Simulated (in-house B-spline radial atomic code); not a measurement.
# Pa⁵⁶⁺: excited configurations

How much energy does it take to promote electrons of Pa⁵⁶⁺ to other shells? Each configuration is solved by itself and compared with the reference.

The numbers are computed with in-house B-spline radial atomic code version 1 (Dirac-Hartree-Fock, average of configuration, Fermi nucleus, basis-set limit), except any that are marked as measured or tabulated.

## 1. What is computed

```
element       : protactinium (Z = 91)
charge        : +56
electrons     : 35
configuration : [Ar] 3d10 4s2 4p5
Hamiltonian   : Dirac-Coulomb
nucleus       : Fermi, rms radius 5.700 fm
```

Outer shells as boxes (Hund's rule):

[Ar] 3d10 4s2 4p5
```
[Ar] core
3d [↑↓][↑↓][↑↓][↑↓][↑↓]
4s [↑↓]
4p [↑↓][↑↓][↑ ]
```

The boxes draw the filling by Hund's rule, which heavy ions in jj coupling don't follow; these runs average over all states of the configuration.

Input settings:

```ini
Z = 91
electrons = 35.0
configuration = [Ar] 3d10 4s2 4p5
hamiltonian = dirac
method = hf
spin_polarised = False
nucleus = fermi
rms_radius = 5.699522479557397
mass_number = 231
atomic_mass = 231.0358825
speed_of_light = 137.035999084
```

The reference is known from an earlier run: -24809.112763 hartree in all. Up to eight levels, counted from the top:

```tsv
orbital	occupation	energy (eV)	<r> (bohr)
3s1/2	2	-8442.43	0.1472
3p1/2	2	-8094.31	0.1384
3p3/2	4	-7218.30	0.1552
3d3/2	4	-6682.33	0.1338
3d5/2	6	-6503.25	0.1388
4s1/2	2	-4019.55	0.2953
4p1/2	1.66667	-3858.19	0.2903
4p3/2	3.33333	-3566.20	0.3145
```

## 2. [Ar] 3d9 4s2 4p5 5p1

The settings differ from step 1 so:

```diff
@@ -2,3 +2,3 @@
 electrons = 35.0
-configuration = [Ar] 3d10 4s2 4p5
+configuration = [Ar] 3d9 4s2 4p5 5p1
 hamiltonian = dirac
```

From the run's result record (rounded, not every field):

```text
{
  "status": "converged",
  "iterations": 8,
  "energy [hartree]": {"total": -24648.3437685, "kinetic": 30495.4405948, "nuclear": -59130.5073107, "coulomb": 4307.87130225, "exact_exchange": -321.148354839},
  "breit [hartree]": {"gaunt": 38.39278, "retardation": -3.938211, "frequency_dependence": -0.9554577},
  "qed [hartree]": {"self_energy": 32.36787, "uehling": -7.942307, "wichmann_kroll": 0.4174527},
  "recoil [hartree]": 0.03589578,
  "total_with_corrections [hartree]": -24589.9657485,
  "orbitals [hartree, bohr; first row names the columns]": [
    ["name", "occ", "eps", "<r>"],
    ["1s1/2", 2.0, -4289.3664, 0.013879],
    ["2s1/2", 2.0, -902.61072, 0.057374],
    ["2p1/2", 2.0, -873.69252, 0.046585],
    ["2p3/2", 4.0, -739.92399, 0.05657],
    ["3s1/2", 2.0, -313.58503, 0.14669],
    ["3p1/2", 2.0, -300.88564, 0.13786],
    ["3p3/2", 4.0, -268.42559, 0.1545],
    ["3d3/2", 3.6, -249.31176, 0.13307],
    ["3d5/2", 5.4, -242.65472, 0.13801],
    ["4s1/2", 2.0, -149.31659, 0.29339],
    ["4p1/2", 1.6667, -143.44391, 0.28815],
    ["4p3/2", 3.3333, -132.5273, 0.31211],
    ["5p1/2", 0.33333, -83.840054, 0.49623],
    ["5p3/2", 0.66667, -79.009969, 0.5278]
  ],
  "sum_r [bohr^k]": {"-1": 649.9177, "1": 5.49801, "2": 1.447955},
  "energy_minus_base [hartree]": 160.768994,
  "energy_minus_base_with_corrections [hartree]": 160.58254
}
```

Run time: 0.53 s. Hardware: 1 thread, shared host.

energy_minus_base is the energy less that of the reference run.

Radial density 4πr²n(r) and radial functions P(r) = rR(r):

```tsv
r (bohr)	4πr²n	3d5/2	4p3/2	5p3/2
0.00124	28.62	0.0001	0.0104	0.0070
0.00182	45.84	0.0003	0.0209	0.0141
0.00268	70.01	0.0010	0.0416	0.0281
0.00393	98.96	0.0029	0.0807	0.0545
0.00577	126.3	0.0083	0.1527	0.1030
0.00848	140.3	0.0237	0.2773	0.1869
0.0125	133.7	0.0658	0.4737	0.3188
0.0183	123.4	0.1698	0.7251	0.4862
0.0269	142.1	0.4110	0.9413	0.6257
0.0395	172.1	0.8912	0.8780	0.5685
0.0580	147.7	1.6589	0.2376	0.1158
0.0852	127.3	2.4911	-0.8627	-0.6156
0.125	149.3	2.7614	-1.3096	-0.7821
0.184	79.78	1.9892	0.0929	0.3549
0.270	42.73	0.7793	1.9577	1.1170
0.397	18.00	0.1254	1.6683	-0.6197
0.583	3.656	0.0056	0.4057	-1.7046
0.856	0.2557	0.0000	0.0215	-0.5445
1.26	0.0005436	0.0000	0.0001	-0.0263
1.85	7.770e-09	0.0000	0.0000	-0.0001
```

On the record's full grid the radial density has clear maxima near r = 0.0085, 0.040, 0.12 bohr.

## 3. Configuration [Ar] 3d10 4s2 4p4 8g1

The settings differ from step 2 so:

```diff
@@ -2,3 +2,3 @@
 electrons = 35.0
-configuration = [Ar] 3d9 4s2 4p5 5p1
+configuration = [Ar] 3d10 4s2 4p4 8g1
 hamiltonian = dirac
```

Results of the run:

```text
{
  "status": "converged",
  "iterations": 8,
  "energy [hartree]": {"total": -24700.298352, "kinetic": 30524.5007124, "nuclear": -59241.8220295, "coulomb": 4344.22634469, "exact_exchange": -327.20337964},
  "breit [hartree]": {"gaunt": 38.41415, "retardation": -3.931292, "frequency_dependence": -0.9435124},
  "qed [hartree]": {"self_energy": 32.32307, "uehling": -7.936135, "wichmann_kroll": 0.4170775},
  "recoil [hartree]": 0.03584255,
  "total_with_corrections [hartree]": -24641.9191501,
  "orbitals [hartree, bohr; first row names the columns]": [
    ["name", "occ", "eps", "<r>"],
    ["1s1/2", 2.0, -4287.8751, 0.013878],
    ["2s1/2", 2.0, -900.75164, 0.057386],
    ["2p1/2", 2.0, -871.84574, 0.046596],
    ["2p3/2", 4.0, -738.07776, 0.056595],
    ["3s1/2", 2.0, -312.81375, 0.14704],
    ["3p1/2", 2.0, -300.0365, 0.13826],
    ["3p3/2", 4.0, -267.77844, 0.15498],
    ["3d3/2", 4.0, -248.19966, 0.13363],
    ["3d5/2", 6.0, -241.59785, 0.13861],
    ["4s1/2", 2.0, -149.45149, 0.29437],
    ["4p1/2", 1.3333, -143.73703, 0.28925],
    ["4p3/2", 2.6667, -132.92765, 0.31319],
    ["8g7/2", 0.44444, -25.812329, 1.4779],
    ["8g9/2", 0.55556, -25.778056, 1.4802]
  ],
  "sum_r [bohr^k]": {"-1": 651.1409, "1": 6.307567, "2": 3.546291},
  "energy_minus_base [hartree]": 108.814411,
  "energy_minus_base_with_corrections [hartree]": 108.629138
}
```

It took 0.66 s on 1 thread, shared host.

## 4. Run with [Ar] 3d10 4s2 4p4 5g1

The settings differ from step 3 so:

```diff
@@ -2,3 +2,3 @@
 electrons = 35.0
-configuration = [Ar] 3d10 4s2 4p4 8g1
+configuration = [Ar] 3d10 4s2 4p4 5g1
 hamiltonian = dirac
```

Results of the run:

```text
{
  "status": "converged",
  "iterations": 8,
  "energy [hartree]": {"total": -24740.7572735, "kinetic": 30564.7481836, "nuclear": -59370.5666486, "coulomb": 4392.46618316, "exact_exchange": -327.404991664},
  "breit [hartree]": {"gaunt": 38.41324, "retardation": -3.93135, "frequency_dependence": -0.943362},
  "qed [hartree]": {"self_energy": 32.32189, "uehling": -7.935909, "wichmann_kroll": 0.4170657},
  "recoil [hartree]": 0.03594257,
  "total_with_corrections [hartree]": -24682.3797509,
  "orbitals [hartree, bohr; first row names the columns]": [
    ["name", "occ", "eps", "<r>"],
    ["1s1/2", 2.0, -4286.4553, 0.013878],
    ["2s1/2", 2.0, -899.32286, 0.057385],
    ["2p1/2", 2.0, -870.41893, 0.046596],
    ["2p3/2", 4.0, -736.64912, 0.056595],
    ["3s1/2", 2.0, -311.37859, 0.14705],
    ["3p1/2", 2.0, -298.60181, 0.13826],
    ["3p3/2", 4.0, -266.34523, 0.15499],
    ["3d3/2", 4.0, -246.7662, 0.13363],
    ["3d5/2", 6.0, -240.16453, 0.13862],
    ["4s1/2", 2.0, -148.11015, 0.29468],
    ["4p1/2", 1.3333, -142.39405, 0.28958],
    ["4p3/2", 2.6667, -131.61677, 0.31364],
    ["5g7/2", 0.44444, -66.325792, 0.46361],
    ["5g9/2", 0.55556, -66.197688, 0.46526]
  ],
  "sum_r [bohr^k]": {"-1": 652.5556, "1": 5.295302, "2": 1.309102},
  "energy_minus_base [hartree]": 68.3554893,
  "energy_minus_base_with_corrections [hartree]": 68.1685374
}
```

Run time: 0.59 s. Hardware: 1 thread, shared host.

## 5. Run with [Ne] 3s2 3p5 3d10 4s2 4p5 8d1

The settings differ from step 4 so:

```diff
@@ -2,3 +2,3 @@
 electrons = 35.0
-configuration = [Ar] 3d10 4s2 4p4 5g1
+configuration = [Ne] 3s2 3p5 3d10 4s2 4p5 8d1
 hamiltonian = dirac
```

Results of the run:

```text
{
  "status": "converged",
  "iterations": 14,
  "energy [hartree]": {"total": -24561.045188, "kinetic": 30360.1404607, "nuclear": -58867.6565606, "coulomb": 4265.45062175, "exact_exchange": -318.979709806},
  "breit [hartree]": {"gaunt": 37.99993, "retardation": -3.880501, "frequency_dependence": -0.9270536},
  "qed [hartree]": {"self_energy": 32.28967, "uehling": -7.934852, "wichmann_kroll": 0.4169408},
  "recoil [hartree]": 0.0358052,
  "total_with_corrections [hartree]": -24503.0452456,
  "orbitals [hartree, bohr; first row names the columns]": [
    ["name", "occ", "eps", "<r>"],
    ["1s1/2", 2.0, -4291.7798, 0.013877],
    ["2s1/2", 2.0, -903.84106, 0.05736],
    ["2p1/2", 2.0, -875.03904, 0.046616],
    ["2p3/2", 4.0, -741.13331, 0.056624],
    ["3s1/2", 2.0, -314.38956, 0.14673],
    ["3p1/2", 1.6667, -283.28801, 0.1282],
    ["3p3/2", 3.3333, -252.05901, 0.1435],
    ["3d3/2", 4.0, -250.2189, 0.13313],
    ["3d5/2", 6.0, -243.58113, 0.13806],
    ["4s1/2", 2.0, -150.42418, 0.29325],
    ["4p1/2", 1.6667, -163.45571, 0.29761],
    ["4p3/2", 3.3333, -151.33546, 0.32275],
    ["8d3/2", 0.4, -27.646993, 1.495],
    ["8d5/2", 0.6, -27.418991, 1.5079]
  ],
  "sum_r [bohr^k]": {"-1": 647.0292, "1": 6.469676, "2": 3.673271},
  "energy_minus_base [hartree]": 248.067575,
  "energy_minus_base_with_corrections [hartree]": 247.503043
}
```

It took 0.99 s on 1 thread, shared host.

## 6. [Ar] 3d10 4s2 4p4 8s1

The settings differ from step 5 so:

```diff
@@ -2,3 +2,3 @@
 electrons = 35.0
-configuration = [Ne] 3s2 3p5 3d10 4s2 4p5 8d1
+configuration = [Ar] 3d10 4s2 4p4 8s1
 hamiltonian = dirac
```

Results of the run:

```text
{
  "status": "converged",
  "iterations": 8,
  "energy [hartree]": {"total": -24704.584462, "kinetic": 30532.3818056, "nuclear": -59254.767737, "coulomb": 4345.09110609, "exact_exchange": -327.289636727},
  "breit [hartree]": {"gaunt": 38.43006, "retardation": -3.933511, "frequency_dependence": -0.9432765},
  "qed [hartree]": {"self_energy": 32.33775, "uehling": -7.939742, "wichmann_kroll": 0.4172564},
  "recoil [hartree]": 0.03584569,
  "total_with_corrections [hartree]": -24646.180083,
  "orbitals [hartree, bohr; first row names the columns]": [
    ["name", "occ", "eps", "<r>"],
    ["1s1/2", 2.0, -4287.7904, 0.013878],
    ["2s1/2", 2.0, -900.70887, 0.057386],
    ["2p1/2", 2.0, -871.79081, 0.046598],
    ["2p3/2", 4.0, -738.02988, 0.056597],
    ["3s1/2", 2.0, -312.80793, 0.14705],
    ["3p1/2", 2.0, -300.02291, 0.13826],
    ["3p3/2", 4.0, -267.76903, 0.15499],
    ["3d3/2", 4.0, -248.18369, 0.13364],
    ["3d5/2", 6.0, -241.58339, 0.13862],
    ["4s1/2", 2.0, -149.45626, 0.29435],
    ["4p1/2", 1.3333, -143.73645, 0.28925],
    ["4p3/2", 2.6667, -132.92621, 0.31318],
    ["8s1/2", 1.0, -30.07942, 1.4223]
  ],
  "sum_r [bohr^k]": {"-1": 651.2832, "1": 6.250798, "2": 3.325429},
  "energy_minus_base [hartree]": 104.528301,
  "energy_minus_base_with_corrections [hartree]": 104.368205
}
```

It took 0.49 s on 1 thread, shared host.

## 7. Energies above the reference

| net move | configuration | energy above the reference (eV) | with Breit, QED, recoil (eV) | largest <r> (bohr) |
| --- | --- | --- | --- | --- |
| 4p → 5g | [Ar] 3d10 4s2 4p4 5g1 | 1860.05 | 1854.96 | 0.465 |
| 4p → 8s | [Ar] 3d10 4s2 4p4 8s1 | 2844.36 | 2840.00 | 1.42 |
| 4p → 8g | [Ar] 3d10 4s2 4p4 8g1 | 2960.99 | 2955.95 | 1.48 |
| 3d → 5p | [Ar] 3d9 4s2 4p5 5p1 | 4374.75 | 4369.67 | 0.528 |
| 3p → 8d | [Ne] 3s2 3p5 3d10 4s2 4p5 8d1 | 6750.26 | 6734.90 | 1.51 |

Quantum defects of the promoted electron, δ = n − ζ/√(−2ε) with ζ = 57 and ε its orbital energy in hartree:

| promotion | δ |
| --- | --- |
| 4p → 5g | 0.048 |
| 4p → 8s | 0.651 |
| 4p → 8g | 0.064 |
| 3d → 5p | 0.511 |
| 3p → 8d | 0.316 |

The lowest of them is 4p → 5g at 1860.05 eV and the highest 3p → 8d at 6750.26 eV. 2 of them lie more than 2 % above the ionisation threshold that Koopmans' theorem gives (3566.20 eV), where such states can decay by emitting an electron. Of those tabulated, the defect is largest for 8s (0.65) and least for 5g (0.05); at this charge much of the defect is relativistic. Two partly filled shells share a symmetry and can mix in the average, which may lower the energy, for: 3d → 5p; 3p → 8d. These are averages over configurations, without correlation, not spectroscopic levels.
